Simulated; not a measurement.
# C₂H₄BNO: a spread of methods and bases, part 2 of 2

Gaussian basis; the settings change from run to run. Earlier steps stand in the parts before.

**6. CAM-B3LYP/6-31++G****

Set apart from the defaults: atoms shaken by 0.08 Å, finite nuclei, D3(BJ) dispersion.

Contents of in.yaml:

```yaml
crystal:
  periodic: [false, false, false]
  atoms:
    - {symbol: N, position_ang: [-0.674453, 1.382932, -0.737410]}
    - {symbol: B, position_ang: [-0.070372, 0.424544, -0.206857]}
    - {symbol: C, position_ang: [0.043055, -0.673360, 0.922175]}
    - {symbol: C, position_ang: [0.965290, -1.015129, -0.493399]}
    - {symbol: O, position_ang: [1.486484, -1.823148, -1.013456]}
    - {symbol: H, position_ang: [-1.269714, 1.844739, 0.189331]}
    - {symbol: H, position_ang: [-0.580105, 1.676456, -1.722407]}
    - {symbol: H, position_ang: [-0.547269, -1.533559, 1.178648]}
    - {symbol: H, position_ang: [0.715191, -0.459824, 1.665537]}
basis:
  gaussian: {orbitals: "6-31++G**", nuclear_model: gaussian}
hamiltonian: {xc: {name: CAM-B3LYP}, dispersion: d3bj}
output: {forces: true}
```

Launch:

```
dft run in.yaml --threads 2 --pin off --events-out ev --progress --plain --max-ram 4352MiB
```

What it wrote:

```text
Functional definition: CAM-B3LYP
  name "CAM-B3LYP"
  cite "Yanai, Tew & Handy, Chem. Phys. Lett. 393, 51 (2004) doi:10.1016/j.cplett.2004.06.011"
  cite "Iikura, Tsuneda, Yanai & Hirao, J. Chem. Phys. 115, 3540 (2001) doi:10.1063/1.1383587"
  cite "Becke, Phys. Rev. A 38, 3098 (1988) doi:10.1103/PhysRevA.38.3098"
  cite "Lee, Yang & Parr, Phys. Rev. B 37, 785 (1988) doi:10.1103/PhysRevB.37.785"
  cite "Vosko, Wilk & Nusair, Can. J. Phys. 58, 1200 (1980) doi:10.1139/p80-159"
  parameter alpha = 0.19
  parameter beta = 0.46
  parameter omega = 0.33/bohr
  parameter ac = 0.81
  # Exact exchange under (alpha + beta erf(omega r))/r, Becke's under what is left of 1/r.
  exchange = (1 - alpha - beta)*b88_x + beta*b88_x_sr(omega) + alpha*exact_x + beta*exact_x_lr(omega)
  correlation = (1 - ac)*vwn5_c + ac*lyp_c
1074 factors; integrals over basis functions are off by at most 8.7e-4 eV
334 factors; integrals over basis functions are off by at most 2.1e-5 eV
mean field evaluation 1: about -6335.4641 eV, gradient 7.0e1 eV
mean field evaluation 2: about -6335.3029 eV, gradient 7.1e1 eV
mean field evaluation 4: about -6345.6226 eV, gradient 4.6e0 eV
mean field evaluation 8: about -6345.8452 eV, gradient 4.4e-1 eV
mean field evaluation 16: about -6345.8459 eV, gradient 4.0e-4 eV
mean field -6345.84585581 eV, -233.2055338323 hartree, gradient 2.0e-5 eV, S^2 0.000000; 0 other end points of the search recorded, 0 dependent functions left out
the calculation of the forces begins
reference -6345.84601017 eV, -233.2055395049 hartree; 18, 18 occupied and 101, 101 virtual orbitals, 1074 factors
Total energy: -6345.96012634 eV, -233.2097331968 hartree
Atom 0 at    -0.674453     1.382932    -0.737410 Å, force    -5.117938     6.526311     0.797990 eV/Å
Atom 1 at    -0.070372     0.424544    -0.206857 Å, force     5.820411    -9.184376     1.203503 eV/Å
Atom 2 at     0.043055    -0.673360     0.922175 Å, force     0.310230    -1.231382    -2.853467 eV/Å
Atom 3 at     0.965290    -1.015129    -0.493399 Å, force    -8.656158    12.915925     6.702167 eV/Å
Atom 4 at     1.486484    -1.823148    -1.013456 Å, force     6.096388    -9.651757    -5.343415 eV/Å
Atom 5 at    -1.269714     1.844739     0.189331 Å, force     1.267137    -0.628640    -4.262182 eV/Å
Atom 6 at    -0.580105     1.676456    -1.722407 Å, force    -0.485475     0.550133     1.323901 eV/Å
Atom 7 at    -0.547269    -1.533559     1.178648 Å, force    -1.125156     0.045747     0.250508 eV/Å
Atom 8 at     0.715191    -0.459824     1.665537 Å, force     1.890563     0.658039     2.180994 eV/Å
Dipole moment:    -0.432458     0.693684     0.067541 e Å
```

It took 2.7 s on 2 threads of Arm Neoverse V2, shared host; peak memory 0.25 GiB.

Largest force 16.931 eV/Å, dipole 3.94 D.

**7. HF/STO-3G**

Contents of in.yaml:

```yaml
crystal:
  periodic: [false, false, false]
  atoms:
    - {symbol: N, position_ang: [-0.676926, 1.421080, -0.645907]}
    - {symbol: B, position_ang: [-0.054815, 0.266833, -0.243913]}
    - {symbol: C, position_ang: [0.146716, -0.765467, 0.916586]}
    - {symbol: C, position_ang: [0.821512, -0.985002, -0.422390]}
    - {symbol: O, position_ang: [1.460367, -1.822481, -0.990804]}
    - {symbol: H, position_ang: [-1.320068, 1.929625, -0.059896]}
    - {symbol: H, position_ang: [-0.530507, 1.833031, -1.552477]}
    - {symbol: H, position_ang: [-0.592042, -1.481437, 1.277317]}
    - {symbol: H, position_ang: [0.834263, -0.442480, 1.704382]}
basis:
  gaussian: {orbitals: STO-3G}
hamiltonian: {xc: {name: HF}}
```

The command is unchanged.

What it wrote:

```text
Functional definition: HF
  name "HF"
  cite "Fock, Z. Phys. 61, 126 (1930) doi:10.1007/BF01340294"
  parent pbe
  exchange = exact_x
  correlation = 0
401 factors; integrals over basis functions are off by at most 5.1e-5 eV
mean field evaluation 1: about -6228.5655 eV, gradient 3.2e1 eV
mean field evaluation 2: about -6228.7082 eV, gradient 3.2e1 eV
mean field evaluation 4: about -6232.2705 eV, gradient 3.1e0 eV
mean field evaluation 8: about -6232.3500 eV, gradient 2.7e-2 eV
mean field -6232.34710083 eV, -229.0345315190 hartree, gradient 2.0e-5 eV, S^2 0.000000; 0 other end points of the search recorded, 0 dependent functions left out
reference -6232.34710083 eV, -229.0345315190 hartree; 18, 18 occupied and 11, 11 virtual orbitals, 401 factors
Total energy: -6232.34710083 eV, -229.0345315190 hartree
```

Wall time 0.1 s (2 threads of Arm Neoverse V2, shared host).

**8. CCSD/def2-TZVP**

Set apart from the defaults: 1 DIIS vectors.

in.yaml, as its differences from that of step 7:

```diff
@@ -13,3 +13,4 @@
 basis:
-  gaussian: {orbitals: STO-3G}
+  gaussian: {orbitals: def2-TZVP}
 hamiltonian: {xc: {name: HF}}
+correlation: {method: ccsd, diis_vectors: 1}
```

Launched as before.

What it wrote:

```text
Functional definition: HF
  name "HF"
  cite "Fock, Z. Phys. 61, 126 (1930) doi:10.1007/BF01340294"
  parent pbe
  exchange = exact_x
  correlation = 0
1192 factors; integrals over basis functions are off by at most 1.0e-3 eV
mean field evaluation 1: about -6311.4208 eV, gradient 4.4e1 eV
mean field evaluation 2: about -6311.6320 eV, gradient 4.4e1 eV
mean field evaluation 4: about -6316.0421 eV, gradient 5.9e0 eV
mean field evaluation 8: about -6316.1695 eV, gradient 6.2e-1 eV
mean field evaluation 16: about -6316.1726 eV, gradient 4.6e-6 eV
mean field -6316.17259434 eV, -232.1150615866 hartree, gradient 4.6e-6 eV, S^2 0.000000; 0 other end points of the search recorded, 0 dependent functions left out
5 core orbitals not correlated: weight in the atoms' cores, before any rotation towards them, 1.000 or more for the frozen orbitals, at most 0.000 for the correlated occupied ones
reference -6316.17259434 eV, -232.1150615866 hartree; 13, 13 occupied and 161, 161 virtual orbitals, 1192 factors
second order -22.77810043 eV of doubles, -0.00000000 eV of singles
cycle   1  -22.69271889 eV  change    8.5e-2 eV  update   1.2e-1
cycle   2  -23.27419149 eV  change   -5.8e-1 eV  update   3.9e-2
cycle   3  -23.33792300 eV  change   -6.4e-2 eV  update   2.1e-2
cycle   4  -23.40351041 eV  change   -6.6e-2 eV  update   9.6e-3
cycle   5  -23.41520037 eV  change   -1.2e-2 eV  update   5.5e-3
cycle   6  -23.41874116 eV  change   -3.5e-3 eV  update   2.3e-3
cycle   7  -23.41934187 eV  change   -6.0e-4 eV  update   1.5e-3
cycle   8  -23.42076984 eV  change   -1.4e-3 eV  update   8.4e-4
cycle   9  -23.42110013 eV  change   -3.3e-4 eV  update   4.4e-4
cycle  10  -23.42107010 eV  change    3.0e-5 eV  update   2.1e-4
cycle  11  -23.42108510 eV  change   -1.5e-5 eV  update   1.3e-4
cycle  12  -23.42107775 eV  change    7.4e-6 eV  update   9.1e-5
cycle  13  -23.42108239 eV  change   -4.6e-6 eV  update   6.7e-5
cycle  14  -23.42107135 eV  change    1.1e-5 eV  update   4.5e-5
cycle  15  -23.42107145 eV  change   -1.0e-7 eV  update   3.8e-5
cycle  16  -23.42106891 eV  change    2.5e-6 eV  update   3.0e-5
Total energy: -6339.59366325 eV, -232.9757699935 hartree
```

Run time: 29 s. Hardware: 2 threads of Arm Neoverse V2, shared host; peak memory 1.8 GiB.

T1 0.016.

**9. B3LYP5/aug-pcseg-2**

This run has atoms shaken by 0.03 Å.

Contents of in.yaml:

```yaml
crystal:
  periodic: [false, false, false]
  atoms:
    - {symbol: N, position_ang: [-0.678301, 1.412526, -0.656457]}
    - {symbol: B, position_ang: [-0.081472, 0.321250, -0.239866]}
    - {symbol: C, position_ang: [0.141221, -0.774857, 0.904042]}
    - {symbol: C, position_ang: [0.838549, -0.993184, -0.434739]}
    - {symbol: O, position_ang: [1.466132, -1.778433, -1.006817]}
    - {symbol: H, position_ang: [-1.336090, 1.894530, -0.031675]}
    - {symbol: H, position_ang: [-0.515594, 1.865904, -1.567850]}
    - {symbol: H, position_ang: [-0.595543, -1.501645, 1.298948]}
    - {symbol: H, position_ang: [0.820357, -0.401266, 1.717621]}
basis:
  gaussian: {orbitals: aug-pcseg-2}
hamiltonian: {xc: {name: B3LYP5}}
```

Launched as before.

What it wrote:

```text
Functional definition: B3LYP5
  name "B3LYP5"
  cite "Stephens, Devlin, Chabalowski & Frisch, J. Phys. Chem. 98, 11623 (1994) doi:10.1021/j100096a001"
  cite "Becke, Phys. Rev. A 38, 3098 (1988) doi:10.1103/PhysRevA.38.3098"
  cite "Lee, Yang & Parr, Phys. Rev. B 37, 785 (1988) doi:10.1103/PhysRevB.37.785"
  cite "Vosko, Wilk & Nusair, Can. J. Phys. 58, 1200 (1980) doi:10.1139/p80-159"
  parameter a0 = 0.2
  parameter ax = 0.72
  parameter ac = 0.81
  exchange = (1 - a0 - ax)*slater_x + ax*b88_x + a0*exact_x
  correlation = (1 - ac)*vwn5_c + ac*lyp_c
1223 factors; their error is unknown
mean field evaluation 1: about -6337.0798 eV, gradient 8.2e1 eV
mean field evaluation 2: about -6320.0422 eV, gradient 1.1e2 eV
mean field evaluation 4: about -6350.0238 eV, gradient 1.4e1 eV
mean field evaluation 8: about -6350.3997 eV, gradient 1.6e-1 eV
mean field evaluation 16: about -6350.3836 eV, gradient 3.0e-4 eV
mean field -6350.38357249 eV, -233.3722918443 hartree, gradient 7.5e-5 eV, S^2 0.000000; 0 other end points of the search recorded, 0 dependent functions left out
reference -6350.38388865 eV, -233.3723034629 hartree; 18, 18 occupied and 304, 304 virtual orbitals, 1223 factors
Total energy: -6350.38388865 eV, -233.3723034629 hartree
```

It took 6 s on 2 threads of Arm Neoverse V2, shared host; peak memory 0.64 GiB.

**10. PBE0/def2-TZVP**

Options: D3(BJ) with three-body dispersion, high accuracy.

Contents of in.yaml:

```yaml
crystal:
  periodic: [false, false, false]
  atoms:
    - {symbol: N, position_ang: [-0.676926, 1.421080, -0.645907]}
    - {symbol: B, position_ang: [-0.054815, 0.266833, -0.243913]}
    - {symbol: C, position_ang: [0.146716, -0.765467, 0.916586]}
    - {symbol: C, position_ang: [0.821512, -0.985002, -0.422390]}
    - {symbol: O, position_ang: [1.460367, -1.822481, -0.990804]}
    - {symbol: H, position_ang: [-1.320068, 1.929625, -0.059896]}
    - {symbol: H, position_ang: [-0.530507, 1.833031, -1.552477]}
    - {symbol: H, position_ang: [-0.592042, -1.481437, 1.277317]}
    - {symbol: H, position_ang: [0.834263, -0.442480, 1.704382]}
basis:
  gaussian: {orbitals: def2-TZVP}
hamiltonian: {xc: {name: PBE0}, dispersion: d3bjatm}
accuracy: high
```

Same command.

What it wrote:

```text
Functional definition: PBE0
  name "PBE0"
  cite "Adamo & Barone, J. Chem. Phys. 110, 6158 (1999) doi:10.1063/1.478522"
  cite "Perdew, Burke & Ernzerhof, Phys. Rev. Lett. 77, 3865 (1996) doi:10.1103/PhysRevLett.77.3865"
  parent pbe
  parameter a = 0.25
  parameter kappa = 0.804
  parameter beta = 0.06672455060314922
  exchange = (1 - a)*pbe_x(kappa = kappa, mu = beta*pi^2/3) + a*exact_x
  correlation = pbe_c(beta = beta)
3150 factors; integrals over basis functions are off by at most 3.8e-9 eV
mean field evaluation 1: about -6336.8657 eV, gradient 7.0e1 eV
mean field evaluation 2: about -6332.9695 eV, gradient 8.1e1 eV
mean field evaluation 4: about -6346.3204 eV, gradient 5.9e0 eV
mean field evaluation 8: about -6346.5878 eV, gradient 8.5e-1 eV
mean field evaluation 16: about -6346.5893 eV, gradient 1.3e-4 eV
mean field -6346.58928118 eV, -233.2328542105 hartree, gradient 8.3e-8 eV, S^2 0.000000; 0 other end points of the search recorded, 0 dependent functions left out
reference -6346.58928401 eV, -233.2328543147 hartree; 18, 18 occupied and 161, 161 virtual orbitals, 3150 factors
Total energy: -6346.71733702 eV, -233.2375601761 hartree
```

Wall time 10 s (2 threads of Arm Neoverse V2, shared host); peak memory 0.83 GiB.

**11. The runs in one table**

```csv
level,charge,multiplicity,geometry,functions,energy (eV),time
B97/def2-TZVPP,0,1,relaxed,211,-6352.012,7 s
revPBE/cc-pVDZ,0,1,relaxed,90,-6350.613,1.1 s
SVWN5/cc-pVTZ,1,2,shaken,206,-6284.714,5.5 s
SVWN5/STO-3G,0,1,relaxed,29,-6214.473,0.25 s
CAM-B3LYP/6-31++G**,0,1,shaken,119,-6345.960,2.7 s
HF/STO-3G,0,1,relaxed,29,-6232.347,0.1 s
CCSD/def2-TZVP,0,1,relaxed,179,-6339.594,29 s
B3LYP5/aug-pcseg-2,0,1,shaken,322,-6350.384,6 s
PBE0/def2-TZVP,0,1,relaxed,179,-6346.717,10 s
```

**12. Summary of results**

What follows sums up all 2 parts.

| quantity | value |
| --- | --- |
| runs | 9 |
| quickest | HF/STO-3G, 0.1 s |
| slowest | CCSD/def2-TZVP, 29 s |
| spread of total energies, same state and geometry | 137.5 eV |
| dipole, same state and geometry | 4.14 to 4.48 D |

CCSD/def2-TZVP took 290 times as long as HF/STO-3G. The jobs differ in tasks and options as well as level. The totals spread over 138 eV; they can't be compared across methods or bases. At the PBE0-D4/def2-TZVP geometry and in the same state, runs without warnings or point charges leave forces up to 2.07 eV/Å (revPBE/cc-pVDZ), against 16.9 eV/Å where the atoms were moved.
